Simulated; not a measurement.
# Ionisation energy and size from B to Ne

Aim: how ionisation energy and size change along these elements, and how far this level of theory lands from NIST. Each species and its ion are run in their NIST ground configurations.

Program: a radial shooting solver on a logarithmic mesh, Libxc functionals. Level of theory: non-relativistic Kohn-Sham, TPSS, spin-polarised, spherical densities, point nucleus; open shells are filled with parallel spins first. These are calculated values, not measurements, unless marked.

4 further runs of the same task are left out: 4 that didn't finish.

### 1 The atom as given

```
species : B, C, N, O, F, Ne
runs    : 12, each species and its next ion
```

### 2 B, [He] 2s2 2p1

The run's settings:

```text
Z 5
configuration [He] 2s2 2p1
relativity non-relativistic
functional tpss,tpss
spin polarised
nucleus point
```

The run is started by

```console
python run_ks.py task.json out
```

The same process makes all the runs of this session.

### 3 B⁺, [He] 2s2

The run's settings:

```text
Z 5
configuration [He] 2s2
relativity non-relativistic
functional tpss,tpss
spin polarised
nucleus point
```

### 4 C, [He] 2s2 2p2

The run's settings:

```text
Z 6
configuration [He] 2s2 2p2
relativity non-relativistic
functional tpss,tpss
spin polarised
nucleus point
```

### 5 C⁺, [He] 2s2 2p1

The run's settings:

```text
Z 6
configuration [He] 2s2 2p1
relativity non-relativistic
functional tpss,tpss
spin polarised
nucleus point
```

### 6 N, [He] 2s2 2p3

The run's settings:

```text
Z 7
configuration [He] 2s2 2p3
relativity non-relativistic
functional tpss,tpss
spin polarised
nucleus point
```

### 7 N⁺, [He] 2s2 2p2

The run's settings:

```text
Z 7
configuration [He] 2s2 2p2
relativity non-relativistic
functional tpss,tpss
spin polarised
nucleus point
```

### 8 O, [He] 2s2 2p4

The run's settings:

```text
Z 8
configuration [He] 2s2 2p4
relativity non-relativistic
functional tpss,tpss
spin polarised
nucleus point
```

### 9 O⁺, [He] 2s2 2p3

The run's settings:

```text
Z 8
configuration [He] 2s2 2p3
relativity non-relativistic
functional tpss,tpss
spin polarised
nucleus point
```

### 10 F, [He] 2s2 2p5

The run's settings:

```text
Z 9
configuration [He] 2s2 2p5
relativity non-relativistic
functional tpss,tpss
spin polarised
nucleus point
```

### 11 F⁺, [He] 2s2 2p4

The run's settings:

```text
Z 9
configuration [He] 2s2 2p4
relativity non-relativistic
functional tpss,tpss
spin polarised
nucleus point
```

### 12 Ne, [Ne]

The run's settings:

```text
Z 10
configuration [Ne]
relativity non-relativistic
functional tpss,tpss
spin polarised
nucleus point
```

### 13 Ne⁺, [He] 2s2 2p5

The run's settings:

```text
Z 10
configuration [He] 2s2 2p5
relativity non-relativistic
functional tpss,tpss
spin polarised
nucleus point
```

Q: Predict the outcome of this session. Wanted: for each run, species; configuration; Δ-SCF; NIST; −ε(HOMO); its level; widest level; its <r>.

**Answer**, as computed:

```
species  configuration  Δ-SCF (eV)      NIST (eV)  −ε(HOMO) (eV)  its level  widest level  its <r> (bohr)
      C   [He] 2s2 2p2      11.715  11.260 (exp.)          6.164         2p            2p            1.74
      N   [He] 2s2 2p3      15.073  14.534 (exp.)          8.470         2p            2p            1.43
      O   [He] 2s2 2p4      13.338  13.618 (exp.)          7.008         2p            2p            1.34
      F   [He] 2s2 2p5      17.791  17.423 (exp.)         10.242         2p            2p            1.13
     Ne           [Ne]      22.116  21.565 (exp.)         13.504         2p            2p           0.979
```

In words: Reference values: NIST Atomic Spectra Database (exp. measured, semi-emp. semi-empirical, theory a theoretical value adopted there). By these runs, which need not match the measured order, Ne holds its electron most tightly (22.116 eV) and C least (11.715 eV); the widest outer orbital is the 2p of C. The Δ-SCF values miss the measured or semi-empirical entries by +2.1 % in the signed mean; the largest miss is +4.0 % (C). Open shells are spherical and high-spin; term and fine-structure splittings are not resolved.

**Sources of the measured values.**

NIST Atomic Spectra Database reports: ionisation energy of C 11.2603 eV; ionisation energy of N 14.5341 eV; ionisation energy of O 13.6181 eV; ionisation energy of F 17.4228 eV; ionisation energy of Ne 21.5645 eV.

Timing: 12 timed runs behind this (1 unconverged or failed) lasted 0.15 to 1.5 s of wall time each (median 0.24 s), on one thread (processor not recorded).
